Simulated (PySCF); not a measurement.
# Rf⁸⁶⁺, Rf⁸⁷⁺, Rf⁸⁸⁺: ionisation energies in even-tempered 16s13p4d4f

Aim: the ionisation energy of rutherfordium from differences of total energies, at each level of theory, and how far each lands from the tabulated value where there is one.

Program: PySCF 2.14.0. Level of theory: unrestricted determinants in a Gaussian basis, no spin-orbit coupling in the energies. These are calculated values, not measurements, unless marked.

**1. Starting point**

| Quantity | Value |
| --- | --- |
| Element | rutherfordium (Z = 104) |
| Basis | an uncontracted even-tempered set (16 s from 34 bohr⁻², ratio 2.5; 13 p from 44 bohr⁻², ratio 2.5; 4 d from 170 bohr⁻², ratio 2.7; 4 f from 260 bohr⁻², ratio 2.7) |
| Hamiltonian | the spin-free X2C one-electron Hamiltonian (Gaussian nucleus) |
| State 1 | Rf⁸⁶⁺: [Ar], closed-shell 1S |
| State 2 | Rf⁸⁷⁺: [Ne] 3s2 3p5, 2P determinant |
| State 3 | Rf⁸⁸⁺: [Ne] 3s2 3p4, high-spin 3P determinant |
| Needed too, but not shown | Rf⁸⁹⁺ [Ne] 3s2 3p3 (4S) |
| Methods | UHF, LDA, PBE, PBE0, r2SCAN, revPBE, PW91, MP2 |
| Core shells frozen in the correlated runs | outer shells: 1s2 (for Rf⁸⁶⁺) |

The outer shells:

Rf86+ [Ar]
```
[Ne] core
3s [↑↓]
3p [↑↓][↑↓][↑↓]
```

Rf87+ [Ne] 3s2 3p5
```
[Ne] core
3s [↑↓]
3p [↑↓][↑↓][↑ ]
```

Rf88+ [Ne] 3s2 3p4
```
[Ne] core
3s [↑↓]
3p [↑↓][↑ ][↑ ]
```

One driver process ran all states and methods and kept the integrals in memory. Each run is shown as a PySCF script that sums up its settings (the driver passes frozen orbitals as a list and adds second-order terms of double hybrids); the logs are those of the runs themselves. The driver starts from symmetry-adapted Hartree-Fock orbitals, holds the occupation by maximum overlap and uses a logarithmic radial grid for functionals, so a plain start would take other cycles.

The integrals over 103 functions and the set-up took 0.18 s of CPU time.

**2. Rf⁸⁶⁺, method by method**

UHF:

Input file input.py:

```python
from pyscf import gto, scf, dft, mp, cc
mol = gto.M(atom="Rf 0 0 0", charge=86, spin=0, symmetry="D2h",
            basis=gto.etbs([(0, 16, 34, 2.5), (1, 13, 44, 2.5), (2, 4, 170, 2.7), (3, 4, 260, 2.7)]),
            nucmod="G")
mf = scf.UHF(mol).sfx2c1e()
mf.irrep_nelec = {'Ag': (3, 3), 'B1u': (2, 2), 'B2u': (2, 2), 'B3u': (2, 2)}
mf.kernel()
```

The program printed:

```text
damping factor = 0
level_shift factor = 0
DIIS = <class 'pyscf.scf.diis.CDIIS'>
diis_start_cycle = 1
diis_space = 10
diis_damp = 0
SCF conv_tol = 1e-09
SCF conv_tol_grad = None
number electrons alpha = 9  beta = 9
cycle= 1 E= -28586.8103604297  delta_E= -1.46e-11  |g|= 2.86e-09  |ddm|= 2.36e-09
converged SCF energy = -28586.8103604297  <S^2> = -2.6645353e-14  2S+1 = 1
```

CPU time 3.1 s on a shared host, the integrals not counted.

The occupied shells:

| shell | electrons | mean orbital energy (eV) | spread (eV) | rms radius (bohr) |
| --- | --- | --- | --- | --- |
| 1s | 2 | -166168.6 | 0 | 0.0125 |
| 2s | 2 | -39239.9 | 0 | 0.0504 |
| 2p | 6 | -32944.7 | 0 | 0.0491 |
| 3s | 2 | -15363.4 | 0 | 0.124 |
| 3p | 6 | -13554.6 | 0 | 0.130 |

⟨S²⟩ = 0.000, ⟨L²⟩ = 0.00.

Spin-orbit constants on these orbitals (cm⁻¹; bare nucleus, screened nucleus, mean field): 2p 32850000, 32220000, 32090000; 3p 8925000, 8754000, 8733000.

The p, d and f levels are scalar averages; spin-orbit coupling splits them strongly at this Z.

LDA:

input.py, as changed from the run before:

```diff
@@ -4,3 +4,3 @@
             nucmod="G")
-mf = scf.UHF(mol).sfx2c1e()
+mf = dft.UKS(mol, xc="LDA,VWN").sfx2c1e()
 mf.irrep_nelec = {'Ag': (3, 3), 'B1u': (2, 2), 'B2u': (2, 2), 'B3u': (2, 2)}
```

The program printed:

```text
damping factor = 0
level_shift factor = 0
DIIS = <class 'pyscf.scf.diis.CDIIS'>
diis_start_cycle = 1
diis_space = 10
diis_damp = 0
SCF conv_tol = 1e-09
SCF conv_tol_grad = None
number electrons alpha = 9  beta = 9
XC functionals = LDA,VWN
    P. A. M. Dirac.,  Math. Proc. Cambridge Philos. Soc. 26, 376 (1930)
    F. Bloch.,  Z. Phys. 57, 545 (1929)
    S. H. Vosko, L. Wilk, and M. Nusair.,  Can. J. Phys. 58, 1200 (1980)
cycle= 1 E= -28571.8367891944  delta_E= -0.0368  |g|= 0.117  |ddm|= 0.0171
cycle= 2 E= -28571.8367947627  delta_E= -5.57e-06  |g|= 0.00492  |ddm|= 0.000292
cycle= 3 E= -28571.8367947816  delta_E= -1.9e-08  |g|= 8.76e-05  |ddm|= 1.94e-05
cycle= 4 E= -28571.8367947816  delta_E= -1.09e-11  |g|= 4.59e-07  |ddm|= 5.28e-07
converged SCF energy = -28571.8367947816  <S^2> = -2.1316282e-14  2S+1 = 1
```

It used 0.37 s of CPU time after the integrals (shared host).

PBE:

input.py, as changed from the run before:

```diff
@@ -4,3 +4,3 @@
             nucmod="G")
-mf = dft.UKS(mol, xc="LDA,VWN").sfx2c1e()
+mf = dft.UKS(mol, xc="PBE").sfx2c1e()
 mf.irrep_nelec = {'Ag': (3, 3), 'B1u': (2, 2), 'B2u': (2, 2), 'B3u': (2, 2)}
```

The program printed:

```text
damping factor = 0
level_shift factor = 0
DIIS = <class 'pyscf.scf.diis.CDIIS'>
diis_start_cycle = 1
diis_space = 10
diis_damp = 0
SCF conv_tol = 1e-09
SCF conv_tol_grad = None
number electrons alpha = 9  beta = 9
XC functionals = PBE
    J. P. Perdew, K. Burke, and M. Ernzerhof.,  Phys. Rev. Lett. 77, 3865 (1996)
    J. P. Perdew, K. Burke, and M. Ernzerhof.,  Phys. Rev. Lett. 78, 1396 (1997)
    J. P. Perdew, K. Burke, and M. Ernzerhof.,  Phys. Rev. Lett. 77, 3865 (1996)
    J. P. Perdew, K. Burke, and M. Ernzerhof.,  Phys. Rev. Lett. 78, 1396 (1997)
cycle= 1 E= -28594.4271165894  delta_E= -0.0409  |g|= 0.0766  |ddm|= 0.0105
cycle= 2 E= -28594.4271174803  delta_E= -8.91e-07  |g|= 0.00158  |ddm|= 0.00017
cycle= 3 E= -28594.427117482  delta_E= -1.72e-09  |g|= 5.78e-05  |ddm|= 6.79e-06
cycle= 4 E= -28594.427117482  delta_E= -1.09e-11  |g|= 2.71e-07  |ddm|= 2.85e-07
converged SCF energy = -28594.427117482  <S^2> = -2.6645353e-14  2S+1 = 1
```

CPU time 0.49 s on a shared host, the integrals not counted.

PBE0:

input.py, as changed from the run before:

```diff
@@ -4,3 +4,3 @@
             nucmod="G")
-mf = dft.UKS(mol, xc="PBE").sfx2c1e()
+mf = dft.UKS(mol, xc="PBE0").sfx2c1e()
 mf.irrep_nelec = {'Ag': (3, 3), 'B1u': (2, 2), 'B2u': (2, 2), 'B3u': (2, 2)}
```

The program printed:

```text
damping factor = 0
level_shift factor = 0
DIIS = <class 'pyscf.scf.diis.CDIIS'>
diis_start_cycle = 1
diis_space = 10
diis_damp = 0
SCF conv_tol = 1e-09
SCF conv_tol_grad = None
number electrons alpha = 9  beta = 9
XC functionals = PBE0
    C. Adamo and V. Barone.,  J. Chem. Phys. 110, 6158 (1999)
    M. Ernzerhof and G. E. Scuseria.,  J. Chem. Phys. 110, 5029 (1999)
cycle= 1 E= -28592.7336869882  delta_E= -0.0229  |g|= 0.0493  |ddm|= 0.00786
cycle= 2 E= -28592.7336874106  delta_E= -4.22e-07  |g|= 0.000928  |ddm|= 0.000123
cycle= 3 E= -28592.7336874112  delta_E= -5.71e-10  |g|= 3.19e-05  |ddm|= 3.5e-06
cycle= 4 E= -28592.7336874113  delta_E= -4.37e-11  |g|= 2.73e-07  |ddm|= 1.48e-07
converged SCF energy = -28592.7336874113  <S^2> = -2.3092639e-14  2S+1 = 1
```

CPU time 1 s on a shared host, the integrals not counted.

r2SCAN:

input.py, as changed from the run before:

```diff
@@ -4,3 +4,3 @@
             nucmod="G")
-mf = dft.UKS(mol, xc="PBE0").sfx2c1e()
+mf = dft.UKS(mol, xc="R2SCAN").sfx2c1e()
 mf.irrep_nelec = {'Ag': (3, 3), 'B1u': (2, 2), 'B2u': (2, 2), 'B3u': (2, 2)}
```

The program printed:

```text
damping factor = 0
level_shift factor = 0
DIIS = <class 'pyscf.scf.diis.CDIIS'>
diis_start_cycle = 1
diis_space = 10
diis_damp = 0
SCF conv_tol = 1e-09
SCF conv_tol_grad = None
number electrons alpha = 9  beta = 9
XC functionals = R2SCAN
    J. W. Furness, A. D. Kaplan, J. Ning, J. P. Perdew, and J. Sun.,  J. Phys. Chem. Lett. 11, 8208-8215 (2020)
    J. W. Furness, A. D. Kaplan, J. Ning, J. P. Perdew, and J. Sun.,  J. Phys. Chem. Lett. 11, 9248-9248 (2020)
    J. W. Furness, A. D. Kaplan, J. Ning, J. P. Perdew, and J. Sun.,  J. Phys. Chem. Lett. 11, 8208-8215 (2020)
    J. W. Furness, A. D. Kaplan, J. Ning, J. P. Perdew, and J. Sun.,  J. Phys. Chem. Lett. 11, 9248-9248 (2020)
cycle= 1 E= -28592.5134981013  delta_E= -0.0193  |g|= 0.0621  |ddm|= 0.00959
cycle= 2 E= -28592.5134987533  delta_E= -6.52e-07  |g|= 0.00147  |ddm|= 0.000104
cycle= 3 E= -28592.5134987547  delta_E= -1.39e-09  |g|= 4.77e-05  |ddm|= 4.98e-06
cycle= 4 E= -28592.5134987547  delta_E= 1.09e-11  |g|= 4.86e-07  |ddm|= 2.08e-07
converged SCF energy = -28592.5134987547  <S^2> = -2.4868996e-14  2S+1 = 1
```

CPU time 1.2 s on a shared host, the integrals not counted.

revPBE:

input.py, as changed from the run before:

```diff
@@ -4,3 +4,3 @@
             nucmod="G")
-mf = dft.UKS(mol, xc="R2SCAN").sfx2c1e()
+mf = dft.UKS(mol, xc="PBE_R,PBE").sfx2c1e()
 mf.irrep_nelec = {'Ag': (3, 3), 'B1u': (2, 2), 'B2u': (2, 2), 'B3u': (2, 2)}
```

The program printed:

```text
damping factor = 0
level_shift factor = 0
DIIS = <class 'pyscf.scf.diis.CDIIS'>
diis_start_cycle = 1
diis_space = 10
diis_damp = 0
SCF conv_tol = 1e-09
SCF conv_tol_grad = None
number electrons alpha = 9  beta = 9
XC functionals = PBE_R,PBE
    Y. Zhang and W. Yang.,  Phys. Rev. Lett. 80, 890 (1998)
    J. P. Perdew, K. Burke, and M. Ernzerhof.,  Phys. Rev. Lett. 77, 3865 (1996)
    J. P. Perdew, K. Burke, and M. Ernzerhof.,  Phys. Rev. Lett. 78, 1396 (1997)
cycle= 1 E= -28595.9774255248  delta_E= -0.044  |g|= 0.0882  |ddm|= 0.0107
cycle= 2 E= -28595.9774267551  delta_E= -1.23e-06  |g|= 0.0019  |ddm|= 0.000191
cycle= 3 E= -28595.9774267576  delta_E= -2.46e-09  |g|= 6.69e-05  |ddm|= 7.95e-06
cycle= 4 E= -28595.9774267576  delta_E= 1.46e-11  |g|= 3.02e-07  |ddm|= 3.28e-07
converged SCF energy = -28595.9774267576  <S^2> = -2.4868996e-14  2S+1 = 1
```

It used 0.49 s of CPU time after the integrals (shared host).

PW91:

input.py, as changed from the run before:

```diff
@@ -4,3 +4,3 @@
             nucmod="G")
-mf = dft.UKS(mol, xc="PBE_R,PBE").sfx2c1e()
+mf = dft.UKS(mol, xc="PW91,PW91").sfx2c1e()
 mf.irrep_nelec = {'Ag': (3, 3), 'B1u': (2, 2), 'B2u': (2, 2), 'B3u': (2, 2)}
```

The program printed:

```text
damping factor = 0
level_shift factor = 0
DIIS = <class 'pyscf.scf.diis.CDIIS'>
diis_start_cycle = 1
diis_space = 10
diis_damp = 0
SCF conv_tol = 1e-09
SCF conv_tol_grad = None
number electrons alpha = 9  beta = 9
XC functionals = PW91,PW91
    J. P. Perdew. In P. Ziesche and H. Eschrig, editors, Proceedings of the 75. WE-Heraeus-Seminar and 21st Annual International Symposium on Electronic Structure of Solids, 11. Berlin, 1991. Akademie Verlag.
    J. P. Perdew, J. A. Chevary, S. H. Vosko, K. A. Jackson, M. R. Pederson, D. J. Singh, and C. Fiolhais.,  Phys. Rev. B 46, 6671 (1992)
    J. P. Perdew, J. A. Chevary, S. H. Vosko, K. A. Jackson, M. R. Pederson, D. J. Singh, and C. Fiolhais.,  Phys. Rev. B 48, 4978 (1993)
    J. P. Perdew. In P. Ziesche and H. Eschrig, editors, Proceedings of the 75. WE-Heraeus-Seminar and 21st Annual International Symposium on Electronic Structure of Solids, 11. Berlin, 1991. Akademie Verlag.
    J. P. Perdew, J. A. Chevary, S. H. Vosko, K. A. Jackson, M. R. Pederson, D. J. Singh, and C. Fiolhais.,  Phys. Rev. B 46, 6671 (1992)
    J. P. Perdew, J. A. Chevary, S. H. Vosko, K. A. Jackson, M. R. Pederson, D. J. Singh, and C. Fiolhais.,  Phys. Rev. B 48, 4978 (1993)
cycle= 1 E= -28595.9184473339  delta_E= -0.0419  |g|= 0.0822  |ddm|= 0.0104
cycle= 2 E= -28595.9184488707  delta_E= -1.54e-06  |g|= 0.00229  |ddm|= 0.000223
cycle= 3 E= -28595.9184488751  delta_E= -4.3e-09  |g|= 8e-05  |ddm|= 1.06e-05
cycle= 4 E= -28595.9184488751  delta_E= -1.09e-11  |g|= 2.09e-07  |ddm|= 3.98e-07
converged SCF energy = -28595.9184488751  <S^2> = -2.1316282e-14  2S+1 = 1
```

It used 0.49 s of CPU time after the integrals (shared host).

MP2 (outer shells):

input.py, as changed from the run before:

```diff
@@ -4,4 +4,5 @@
             nucmod="G")
-mf = dft.UKS(mol, xc="PW91,PW91").sfx2c1e()
+mf = scf.UHF(mol).sfx2c1e()
 mf.irrep_nelec = {'Ag': (3, 3), 'B1u': (2, 2), 'B2u': (2, 2), 'B3u': (2, 2)}
 mf.kernel()
+mp.UMP2(mf, frozen=1).kernel()
```

This step left no log, only its results.

It used 0.9 s of CPU time after the integrals (shared host).

With 16 electrons correlated, the MP2 correlation energy is -0.79840 hartree (-0.22765 same spin, -0.57075 opposite spin); the SCS form gives -0.76078. Largest pairs of shells: 3p-3p -0.2351, 2p-2p -0.2074, 2p-3p -0.1466, 2s-2p -0.0676, 3s-3p -0.0467.

Radial density 4πr²ρ of Rf⁸⁶⁺ at UHF, without picture-change correction:

| r (bohr) | density |
| --- | --- |
| 0.000228 | 17.4 |
| 0.000383 | 30.0 |
| 0.000644 | 50.2 |
| 0.00108 | 79.4 |
| 0.00182 | 117 |
| 0.00307 | 156 |
| 0.00516 | 175 |
| 0.00867 | 155 |
| 0.0146 | 133 |
| 0.0245 | 177 |
| 0.0413 | 174 |
| 0.0694 | 75.7 |
| 0.117 | 85.2 |
| 0.196 | 14.2 |
| 0.330 | 0.104 |

(Continued in part 2 of 3.)
